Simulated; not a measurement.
# GdCl3 (database structure): how the settings move a single-point run, part 2 of 2

How sensitive is a single-point run of GdCl3 (database structure) to its settings? A reference run comes first, then three runs with altered input.

Reference level DFT r2SCAN, plane waves, PAW, scalar-relativistic, collinear spin. Earlier steps stand in the parts before.

## (4) Changing settings: symmetry.detect false, xc rpbe

File input.yaml:

```yaml
crystal:
  lattice:
    - [7.43875337, 0.0, 0.0]
    - [-3.71937669, 6.4421544, 0.0]
    - [0.0, 0.0, 4.14723382]
  atoms:
    - { symbol: Gd, position: [0.3333, 0.6667, 0.25], spin: 7.0 }
    - { symbol: Gd, position: [0.6666, 0.3333, 0.75], spin: 7.0 }
    - { symbol: Cl, position: [0.39, 0.3027, 0.25] }
    - { symbol: Cl, position: [0.0873, 0.39, 0.75] }
    - { symbol: Cl, position: [0.6973, 0.0873, 0.25] }
    - { symbol: Cl, position: [0.61, 0.6973, 0.75] }
    - { symbol: Cl, position: [0.9127, 0.61, 0.25] }
    - { symbol: Cl, position: [0.3027, 0.9127, 0.75] }
  symmetry: { detect: false }
kpoints:
  mp_grid: { grid: [3, 3, 4], shift: [0, 0, 0] }
magnetization:
  spin_polarized: true
scf:
  occupations: { method: fermi_dirac }
hamiltonian:
  pseudopotentials: { kind: paw }
  xc: rpbe
basis:
  ecutwfc: 500
output:
  forces: true
  stress: true
  eigenvalues: true
```

The run is started by

```console
> dft run input.yaml --threads 1 --pin off --max-ram 2560MiB --backend cpu --events-out ev --progress --plain --runs-dir out
```

Output:

```text
Warning: RAYON_NUM_THREADS=1 ignored (pool sized by the plan → 1); use --threads N
Engine: dft, x86_64-unknown-linux-gnu
Pseudopotentials: kind: paw
Pseudopotential: Gd, paw, valence charge 18, recommended cutoff 420 eV (normal), Gd.paw
Pseudopotential: Cl, paw, valence charge 7, recommended cutoff 420 eV (normal), Cl.paw
Functional definition: RPBE
  parameter kappa = 0.804
  parameter beta = 0.06672455060314922
  exchange = rpbe_x(kappa = kappa, mu = beta*pi^2/3)
  correlation = pbe_c(beta = beta)
Crystal: 8 atoms, lattice volume = 198.742 Å³
Basis set: ecut = 500 eV, 5073 PW (Γ), exchange–correlation on 120×120×64 points (8 copies of the dense FFT grid, shifted against one another)
Bands: 56, of which v1, the nominal top of the filled ones, is band 39 counted from 1 (38 counted from 0)
Symmetry: 1 space group operations
k-points: 19 of 36 (time reversal used)
Non-local potential: Gd, projectors of the file, l = 0: 3, l = 1: 2, l = 2: 2, l = 3: 3
Non-local potential: Cl, projectors of the file, l = 0: 2, l = 1: 2, l = 2: 2
PAW form: soft (Blöchl's): semilocal exchange-correlation on the pseudo side does not see the compensation charge
PAW frozen core: Gd, regenerated for the run's functional, and the local potential with it (the file was generated under x = pbe(κ = 0.804, μ = 0.2195149727645171), c = pbe(β = 0.06672455060314922))
PAW frozen core: Cl, regenerated for the run's functional, and the local potential with it (the file was generated under x = pbe(κ = 0.804, μ = 0.2195149727645171), c = pbe(β = 0.06672455060314922))
PAW one-centre angular grid: Gd, 590 points (default); XC on 64 Gauss nodes
PAW one-centre angular grid: Cl, 110 points (default); XC on 64 Gauss nodes
Initial density: superposition of atomic densities (chi_scale 0.1, normalization cell, long waves kept (reshape's long-wave potential 0.09 eV rms))
Starting moments: Σ|m| = 14 μB on 2 of 8 sites
Initial wavefunctions: pseudopotential atomic-orbital guess
Functional: x = rpbe, c = pbe(β = 0.06672455060314922)
SCF iter   1: F=—  HF=-25210.043339 eV  |F-HF|=—  |Δ(HF+E_count)|=         —  Δρ=4.64e-2 (↑4.64e-2 ↓4.25e-2)  dr2=3.78e1  dr2_m=5.02e-2  M=13.556 μB ∫|m|=13.665 μB  β_m=0.30  ethr=3.10e-3  ⟨swp⟩=7.4  Hψ=7915  notcnv=0
Mixer restart at iter 1: flushing history
preconditioner: auto → Resta (q_TF=auto, 2.334 Å⁻¹)  ε∞=9.5  [insulator: Δε(μ)=0.319 eV  Ē_g=7.118 eV  σ=0.100 eV  W_gap=0.55  n_scr=44 (ndim 8)  ℏωp=20.7 eV  f_vac=0.081  D(μ)=6.63/eV (n_scr^D=44)  ε∞_Penn≈9.5]
spin=Collinear: Resta preconditioning applied to the charge; magnetization (m = ρ↑ − ρ↓) channel mixes plain (no charge-response kernel on spin).
SCF iter   2: F=—  HF=-25204.947982 eV  |F-HF|=—  |Δ(HF+E_count)|=    5.10e0  Δρ=2.14e-2 (↑2.14e-2 ↓1.80e-2)  dr2=8.33e0  dr2_m=9.48e-2  M=13.853 μB ∫|m|=13.853 μB  β_m=0.38  ethr=3.10e-3  ⟨swp⟩=3.8  Hψ=4952  notcnv=0  defer=88
SCF iter   3: F=—  HF=-25203.055236 eV  |F-HF|=—  |Δ(HF+E_count)|=    1.89e0  Δρ=1.06e-2 (↑1.06e-2 ↓1.02e-2)  dr2=1.69e0  dr2_m=8.57e-2  M=13.951 μB ∫|m|=13.951 μB  β_m=0.49  ethr=3.10e-3  ⟨swp⟩=3.3  Hψ=4169  notcnv=0  defer=88
SCF iter   4: F=—  HF=-25202.883920 eV  |F-HF|=—  |Δ(HF+E_count)|=   1.71e-1  Δρ=1.06e-2 (↑3.62e-3 ↓1.06e-2)  dr2=3.01e-1  dr2_m=6.05e-2  M=13.995 μB ∫|m|=13.996 μB  β_m=0.64  ethr=2.17e-3  ⟨swp⟩=3.0  Hψ=4001  notcnv=0  defer=90
SCF iter   5: F=—  HF=-25203.498449 eV  |F-HF|=—  |Δ(HF+E_count)|=   6.15e-1  Δρ=3.26e-3 (↑1.76e-3 ↓3.26e-3)  dr2=5.12e-2  dr2_m=6.91e-3  M=14.000 μB ∫|m|=14.027 μB  β_m=0.76  ethr=3.85e-4  ⟨swp⟩=3.0  Hψ=4434  notcnv=0  defer=90
SCF iter   6: F=—  HF=-25203.503912 eV  |F-HF|=—  |Δ(HF+E_count)|=   5.46e-3  Δρ=6.88e-4 (↑6.52e-4 ↓6.88e-4)  dr2=5.52e-3  dr2_m=5.73e-5  M=14.000 μB ∫|m|=14.064 μB  β_m=0.88  ethr=6.57e-5  ⟨swp⟩=2.1  Hψ=4344  notcnv=0  defer=92
SCF iter   7: F=—  HF=-25203.509033 eV  |F-HF|=—  |Δ(HF+E_count)|=   5.12e-3  Δρ=2.76e-4 (↑2.65e-4 ↓2.76e-4)  dr2=2.07e-3  dr2_m=1.68e-5  M=14.000 μB ∫|m|=14.051 μB  β_m=0.94  ethr=7.08e-6  ⟨swp⟩=2.2  Hψ=3432  notcnv=0  defer=92
SCF iter   8: F=—  HF=-25203.509509 eV  |F-HF|=—  |Δ(HF+E_count)|=   4.76e-4  Δρ=1.26e-4 (↑6.58e-5 ↓1.26e-4)  dr2=1.51e-4  dr2_m=4.16e-6  M=14.000 μB ∫|m|=14.051 μB  β_m=0.97  ethr=2.66e-6  ⟨swp⟩=2.1  Hψ=3400  notcnv=0  defer=92
SCF iter   9: F=—  HF=-25203.509504 eV  |F-HF|=—  |Δ(HF+E_count)|=   4.87e-6  Δρ=6.64e-5 (↑4.67e-5 ↓6.64e-5)  dr2=3.34e-5  dr2_m=1.84e-6  M=14.000 μB ∫|m|=14.050 μB  β_m=0.83  ethr=1.94e-7  ⟨swp⟩=2.0  Hψ=3176  notcnv=0  defer=92
SCF iter  10: F=—  HF=-25203.509435 eV  |F-HF|=—  |Δ(HF+E_count)|=   6.96e-5  Δρ=4.37e-5 (↑4.37e-5 ↓2.43e-5)  dr2=8.99e-6  dr2_m=2.37e-7  M=14.000 μB ∫|m|=14.050 μB  β_m=0.66  ethr=4.28e-8  ⟨swp⟩=2.0  Hψ=3564  notcnv=0  defer=92
SCF iter  11: F=—  HF=-25236.312709 eV  |F-HF|=—  |Δ(HF+E_count)|=         —  Δρ=4.38e-1 (↑4.38e-1 ↓4.27e-1)  dr2=1.89e-1  dr2_m=3.41e2  M=0.001 μB ∫|m|=13.967 μB  β_m=1.00  ethr=1.15e-8  ⟨swp⟩=2.0  Hψ=3566  notcnv=0  defer=92
Mixer restart at iter 11: flushing history
SCF iter  12: F=—  HF=-25205.052258 eV  |F-HF|=—  |Δ(HF+E_count)|=    3.13e1  Δρ=2.81e-2 (↑3.97e-3 ↓2.81e-2)  dr2=1.78e0  dr2_m=2.72e-1  M=0.029 μB ∫|m|=13.964 μB  β_m=0.66  ethr=6.41e-5  ⟨swp⟩=4.9  Hψ=7304  notcnv=0  defer=92
SCF iter  13: F=—  HF=-25204.020236 eV  |F-HF|=—  |Δ(HF+E_count)|=    1.03e0  Δρ=1.21e-2 (↑1.21e-2 ↓6.92e-3)  dr2=6.60e-1  dr2_m=1.56e-2  M=-0.000 μB ∫|m|=14.027 μB  β_m=0.54  ethr=6.41e-5  ⟨swp⟩=4.5  Hψ=7170  notcnv=0  defer=102
SCF iter  14: F=—  HF=-25203.485443 eV  |F-HF|=—  |Δ(HF+E_count)|=   5.35e-1  Δρ=4.94e-3 (↑4.94e-3 ↓3.70e-3)  dr2=9.41e-3  dr2_m=3.36e-2  M=0.000 μB ∫|m|=14.018 μB  β_m=0.77  ethr=6.41e-5  ⟨swp⟩=4.2  Hψ=5819  notcnv=0  defer=102
SCF iter  15: F=—  HF=-25203.506904 eV  |F-HF|=—  |Δ(HF+E_count)|=   2.15e-2  Δρ=1.65e-3 (↑1.65e-3 ↓1.11e-3)  dr2=2.19e-3  dr2_m=3.02e-3  M=-0.000 μB ∫|m|=14.051 μB  β_m=0.73  ethr=1.21e-5  ⟨swp⟩=2.5  Hψ=4518  notcnv=0  defer=103
SCF iter  16: F=—  HF=-25203.507541 eV  |F-HF|=—  |Δ(HF+E_count)|=   6.37e-4  Δρ=1.99e-4 (↑1.08e-4 ↓1.99e-4)  dr2=1.38e-4  dr2_m=2.36e-5  M=-0.000 μB ∫|m|=14.045 μB  β_m=0.84  ethr=2.81e-6  ⟨swp⟩=2.0  Hψ=3724  notcnv=0  defer=103
SCF iter  17: F=—  HF=-25203.507558 eV  |F-HF|=—  |Δ(HF+E_count)|=   1.78e-5  Δρ=6.93e-5 (↑6.93e-5 ↓5.90e-5)  dr2=2.78e-5  dr2_m=1.98e-6  M=-0.000 μB ∫|m|=14.046 μB  β_m=0.74  ethr=1.76e-7  ⟨swp⟩=2.0  Hψ=3517  notcnv=0  defer=103
SCF iter  18: F=—  HF=-25203.507545 eV  |F-HF|=—  |Δ(HF+E_count)|=         —  Δρ=5.07e-5 (↑5.07e-5 ↓2.19e-5)  dr2=5.34e-6  dr2_m=1.57e-6  M=-0.000 μB ∫|m|=14.046 μB  ethr=3.56e-8  ⟨swp⟩=2.1  Hψ=3529  notcnv=0  defer=103
Mixer restart at iter 18: flushing history
SCF iter  19: F=—  HF=-25203.509424 eV  |F-HF|=—  |Δ(HF+E_count)|=         —  Δρ=9.34e-6 (↑7.18e-6 ↓9.34e-6)  dr2=4.48e-7  dr2_m=1.59e-8  M=14.000 μB ∫|m|=14.049 μB  β_m=0.74  ethr=1.15e-8  ⟨swp⟩=3.8  Hψ=3850  notcnv=0  defer=88
SCF iter  20: F=—  HF=-25203.509425 eV  |F-HF|=—  |Δ(HF+E_count)|=   6.84e-7  Δρ=4.23e-6 (↑4.23e-6 ↓3.91e-6)  dr2=1.45e-7  dr2_m=8.17e-9  M=14.000 μB ∫|m|=14.050 μB  β_m=0.81  ethr=5.75e-10  ⟨swp⟩=2.0  Hψ=3822  notcnv=0  defer=88
SCF iter  21: F=—  HF=-25203.509425 eV  |F-HF|=—  |Δ(HF+E_count)|=   2.32e-7  Δρ=2.66e-6 (↑2.16e-6 ↓2.66e-6)  dr2=6.40e-8  dr2_m=9.05e-10  M=14.000 μB ∫|m|=14.050 μB  β_m=0.86  ethr=1.87e-10  ⟨swp⟩=2.0  Hψ=3385  notcnv=0  defer=88
SCF iter  22: F=-25203.509425 eV  HF=-25203.509425 eV  |F-HF|=3.71e-9  |Δ(HF+E_count)|=   1.11e-7  Δρ=1.04e-6 (↑7.31e-7 ↓1.04e-6)  dr2=6.15e-9  dr2_m=1.17e-10  M=14.000 μB ∫|m|=14.050 μB  ethr=8.21e-11  ⟨swp⟩=9.6  Hψ=8689  notcnv=0
SCF 1 converged in 22 iterations: F = -25203.509425 eV  dr2 = 6.15e-9
SCF converged after 22 iterations
Magnetization: 13.9999 μB (46.0000 up, 32.0000 down)
Absolute magnetization: 14.0494 μB (∫|ρ↑−ρ↓|, with the PAW one-centre terms)
Spin contamination: 0.0174 ħ² per cell (⟨S²⟩ above its minimum at these occupations)
Per-site moments (μB) at R_I (Å): [(6.923301040270465, 1.1752197140739091), (6.923299349775812, 1.1752194354609706), (0.0007279319517668333, 1.1752194354609706), (0.0007274616472691906, 1.1753428832695714), (0.0007264790519765524, 1.1753428086675675), (0.0007259063503344299, 1.17542880479968), (0.0007263196844577372, 1.17542915795952), (0.0007266957322634332, 1.1752197140739091)]
Free energy (F): -25203.509425 eV
Harris-Foulkes:  -25203.509425 eV  (|F-HF|=3.71e-9)
Internal energy: -25203.509220 eV  (E = F + TS)
E sigma→0 (E₀):  -25203.509323 eV
Entropy (-TS):   -0.000205 eV (-0.026 meV/atom)
Fermi energy:    5.843924 eV
--- Per-component energies (eV) ---
  E_band       = -285.516707
  E_kinetic    = 1769.892717
  E_local      = -7170.310950  (includes V_loc(G=0)·N_el)
  E_nonlocal   = 745.456040
  E_hartree    = 2897.544995
  E_xc         = -1114.580669
  E_vxc        = -1241.223179  (∫ρ·V_xc dr)
  E_paw        = -16895.988664  (= ΣΔE_a)
  E_vpaw       = -184.418906  (= ΣTr[D̂ρ^β])
  E_aug_tail   = 0.000219  (compensation charges beyond the density's cutoff)
  E_ewald      = -5435.001634
  E_core_change = -0.521274  (= ΣΔE_core)
  E_smearing   = -0.000205  (= −TS)
  E_closure    = 0.000000  (closes the sum)
  Σ components = -25203.509425   (vs F -25203.509425, Δ=0.00e0)
--- Forces (eV/Å), atoms counted from 1 ---
  atom   1  Gd     0.00177090    -0.00162708    -0.00000002
  atom   2  Gd     0.00177586     0.00162695    -0.00000002
  atom   3  Cl     0.02228050    -0.03122241     0.00000003
  atom   4  Cl     0.03795765     0.00471827     0.00000001
  atom   5  Cl     0.01496960     0.03517986     0.00000000
  atom   6  Cl    -0.02363256     0.03078706    -0.00000003
  atom   7  Cl    -0.03867839    -0.00465000    -0.00000001
  atom   8  Cl    -0.01644353    -0.03481266    -0.00000000
  max |Σ_I F_I| component: 3.91e-8 eV/Å
--- Stress (GPa, compression-positive) ---
        2.159045      -0.001092       0.000000
       -0.001092       2.160782       0.000000
        0.000000       0.000000       2.032973
  P = ⅓ Tr σ = 2.1176 GPa (21.176 kbar)
--- Band table (eV; the first three rows and the last of 38) ---
  k-point 0 ↑: bands = ["-38.8176", "-38.8161", "-16.1955", "-16.1954", "-16.1452", "-16.1451", "-16.0882", "-16.0771", "-9.1202", "-8.1584", "-8.1577", "-8.1397", "-8.1391", "-8.0137", "1.3102", "1.5932", "1.6032", "1.6033", "1.6049", "1.6050", "1.6251", "1.6331", "1.6347", "1.6347", "1.6415", "1.6416", "1.6885", "1.7011", "1.8201", "2.0501", "2.3709", "2.3715", "2.8679", "3.0147", "3.0157", "3.3484", "3.3486", "3.4728", "3.4739", "3.5662", "4.0605", "4.0610", "4.4751", "4.7022", "4.8799", "4.8801", "9.1756", "9.5293", "9.5294", "10.3689", "10.3692", "10.5193", "10.5201", "10.5476", "11.0492", "11.0501"]
  k-point 1 ↑: bands = ["-38.8157", "-38.8147", "-16.1728", "-16.1727", "-16.1648", "-16.1583", "-16.1371", "-16.1371", "-8.8450", "-8.1845", "-8.1838", "-8.1700", "-8.1692", "-8.0360", "1.3839", "1.5936", "1.5936", "1.6197", "1.6232", "1.6233", "1.6233", "1.6390", "1.6519", "1.6520", "1.6561", "1.6561", "1.6841", "1.6890", "1.8646", "2.2118", "2.2123", "2.3370", "2.3376", "2.4076", "2.9553", "3.2951", "3.2954", "3.3128", "4.0196", "4.0197", "4.1534", "4.1746", "4.1754", "4.3737", "4.6601", "4.6605", "9.6115", "9.7109", "9.7111", "10.5167", "10.5169", "10.5646", "11.0362", "11.0364", "11.0556", "11.0562"]
  k-point 2 ↑: bands = ["-38.8135", "-38.8135", "-16.2381", "-16.2381", "-16.1395", "-16.1395", "-16.1394", "-16.1394", "-8.3188", "-8.3188", "-8.2063", "-8.2059", "-8.2053", "-8.2049", "1.6264", "1.6264", "1.6293", "1.6294", "1.6295", "1.6295", "1.6373", "1.6373", "1.6722", "1.6723", "1.6855", "1.6855", "1.6856", "1.6856", "1.9935", "1.9938", "1.9939", "1.9943", "2.1479", "2.1479", "3.1363", "3.1363", "3.6646", "3.6649", "3.6654", "3.6657", "4.0536", "4.0536", "4.3879", "4.3881", "4.3887", "4.3888", "10.3713", "10.3713", "10.5535", "10.5536", "10.5539", "10.5540", "11.1499", "11.1499", "11.1507", "11.1507"]
  k-point 18 ↓: bands = ["-35.6948", "-35.6939", "-14.0065", "-13.9974", "-13.9812", "-13.9472", "-13.9140", "-13.9090", "-8.6551", "-8.3173", "-8.1915", "-8.1254", "-8.0524", "-7.9851", "1.6615", "1.9126", "2.0611", "2.3323", "2.4414", "2.7223", "2.9122", "3.1454", "3.3148", "3.5408", "3.6742", "3.7439", "4.0597", "4.0902", "4.3215", "4.5098", "4.6421", "4.7739", "6.9872", "6.9935", "7.0170", "7.0310", "7.0402", "7.0416", "7.0538", "7.0572", "7.0760", "7.0848", "7.0882", "7.0935", "7.0966", "7.1037", "10.4498", "10.5220", "10.6488", "11.0810", "11.2913", "11.2987", "11.3712", "11.6121", "12.0512", "12.1654"]
```

It took 32 s on 1 thread of AMD EPYC 9R45 (Zen 5), shared host; peak memory 0.95 GiB.

Total energies don't compare across a change of functional; the pressure goes from -1.1 to 2.1 GPa, the absolute moment goes from 14.27 to 14.05 μB and the largest force goes from 0.12 to 0.04 eV/Å. At this fixed cell a higher pressure means that this functional prefers a larger volume than the reference. Cost: 22 SCF cycles against 26, 32 s against 58 s.

## (5) Variant: occupations.method cold, occupations.width 0.15

File input.yaml:

```yaml
crystal:
  lattice:
    - [7.43875337, 0.0, 0.0]
    - [-3.71937669, 6.4421544, 0.0]
    - [0.0, 0.0, 4.14723382]
  atoms:
    - { symbol: Gd, position: [0.3333, 0.6667, 0.25], spin: 7.0 }
    - { symbol: Gd, position: [0.6666, 0.3333, 0.75], spin: 7.0 }
    - { symbol: Cl, position: [0.39, 0.3027, 0.25] }
    - { symbol: Cl, position: [0.0873, 0.39, 0.75] }
    - { symbol: Cl, position: [0.6973, 0.0873, 0.25] }
    - { symbol: Cl, position: [0.61, 0.6973, 0.75] }
    - { symbol: Cl, position: [0.9127, 0.61, 0.25] }
    - { symbol: Cl, position: [0.3027, 0.9127, 0.75] }
kpoints:
  mp_grid: { grid: [3, 3, 4], shift: [0, 0, 0] }
magnetization:
  spin_polarized: true
scf:
  occupations: { method: cold, width: 0.15 }
hamiltonian:
  pseudopotentials: { kind: paw }
  xc: r2scan
basis:
  ecutwfc: 500
output:
  forces: true
  stress: true
  eigenvalues: true
  write_density: true
  write_potential: true
  elf: true
  volumetric_format: npy
```

The run is started by

```console
> dft run input.yaml --threads 1 --pin off --max-ram 2560MiB --backend cpu --events-out ev --progress --plain --runs-dir out
```

Output, shortened:

```text
Warning: RAYON_NUM_THREADS=1 ignored (pool sized by the plan → 1); use --threads N
[...]
Pseudopotentials: kind: paw
Pseudopotential: Gd, paw, valence charge 18, recommended cutoff 500 eV (meta_gga), Gd.paw
Pseudopotential: Cl, paw, valence charge 7, recommended cutoff 500 eV (meta_gga), Cl.paw
Functional definition: r2SCAN
[...]
Crystal: 8 atoms, lattice volume = 198.742 Å³
Basis set: ecut = 500 eV, 5073 PW (Γ), exchange–correlation on 240×240×128 points (64 copies of the dense FFT grid, shifted against one another)
Bands: 56, of which v1, the nominal top of the filled ones, is band 39 counted from 1 (38 counted from 0)
Symmetry: 2 space group operations
Space group: Pm (ITA 6), of the structure as read, at distance tolerance 5.8e-5 Å
Magnetic group: BNS 6.18 (UNI 25), of the structure as read, at distance tolerance 5.8e-5 Å
k-points: 15 of 36 (time reversal used)
[...]
Fermi energy:    6.254195 eV
Step filling:    the computed levels leave a gap of 3.3609 eV = 22.4 smearing widths at the electron count; against every level under it full and every level over it empty, smearing changes F+E_penalty+E_count by +2.61e-58 meV and its σ→0 estimate by -9.89e-55 meV
[...]
--- Forces (eV/Å), atoms counted from 1 ---
  atom   1  Gd     0.00188150    -0.00171098     0.00000000
  atom   2  Gd     0.00188660     0.00171084     0.00000000
  atom   3  Cl     0.10497812     0.06098936     0.00000000
  atom   4  Cl    -0.00057170     0.12249897     0.00000000
  atom   5  Cl    -0.10633069     0.06070377     0.00000000
  atom   6  Cl    -0.10641740    -0.06145408     0.00000000
  atom   7  Cl    -0.00018961    -0.12242347     0.00000000
  atom   8  Cl     0.10476292    -0.06031443     0.00000000
[...]
--- Stress (GPa, compression-positive) ---
       -0.988678      -0.001133       0.000000
       -0.001133      -0.986912       0.000000
        0.000000       0.000000      -1.326824
  P = ⅓ Tr σ = -1.1008 GPa (-11.008 kbar)
--- Band table (eV; the first three rows and the last of 30) ---
[...]
```

Wall time 64 s (1 thread of AMD EPYC 9R45 (Zen 5), shared host); peak memory 1.2 GiB.

Changing the smearing leaves the energy as it was (0.0 meV/atom).

## (6) Side by side

This closing draws on all 2 parts.

| run | ending | energy change | pressure (GPa) | abs. moment (μB) | force (eV/Å) | cycles | time |
| --- | --- | --- | --- | --- | --- | --- | --- |
| reference | converged | 0 | -1.1 | 14.27 | 0.12 | 26 | 58 s |
| 1: dr2_threshold 1.0e-06 | converged | 0.0 meV/atom | -1.1 | 14.27 | 0.12 | 24 | 60 s |
| 2: symmetry.detect false, xc rpbe | converged | not comparable | 2.1 | 14.05 | 0.04 | 22 | 32 s |
| 3: occupations.method cold, occupations.width 0.15 | converged | 0.0 meV/atom (σ→0) | -1.1 | 14.27 | 0.12 | 27 | 64 s |

Times don't compare one to one where runs were asked for different outputs or read a saved state (see the inputs); cycles may leave out searches for a lower state.

Residual by cycle in the longest SCF loop of each run; runs are numbered as in the table. The quantity is the density residual dr2, in eV.

| cycle | reference | run 1 | run 2 | run 3 |
| --- | --- | --- | --- | --- |
| 1 | 28.4 | 28.4 | 37.8 | 28 |
| 3 | 1.04 | 1.04 | 1.69 | 1.03 |
| 6 | 0.0365 | 0.0365 | 0.00552 | 0.0351 |
| 8 | 0.00267 | 0.00267 | 1.5e-4 | 0.00257 |
| 10 | 4.1e-4 | 4.1e-4 | 9.0e-6 | 4.9e-4 |
| 13 | 3.9e-6 | 2.67 | 0.66 | 0.201 |
| 15 | 2.68 | 0.00721 | 0.00219 | 0.0044 |
| 18 | 0.00468 | 2.1e-4 | 5.3e-6 | 7.0e-5 |
| 20 | 2.1e-4 | 7.0e-6 | 1.4e-7 | 1.3e-5 |
| 22 | 7.3e-6 | 2.1e-5 | 6.1e-9 | 2.5e-6 |
| 25 | 1.2e-7 | - | - | 5.9e-8 |
| 27 | - | - | - | 8.2e-9 |

**Reading.** Of the converged runs whose energies compare with the reference's, none moves it noticeably. The pressure spans -1.1 to 2.1 GPa over the reference and the converged variants.

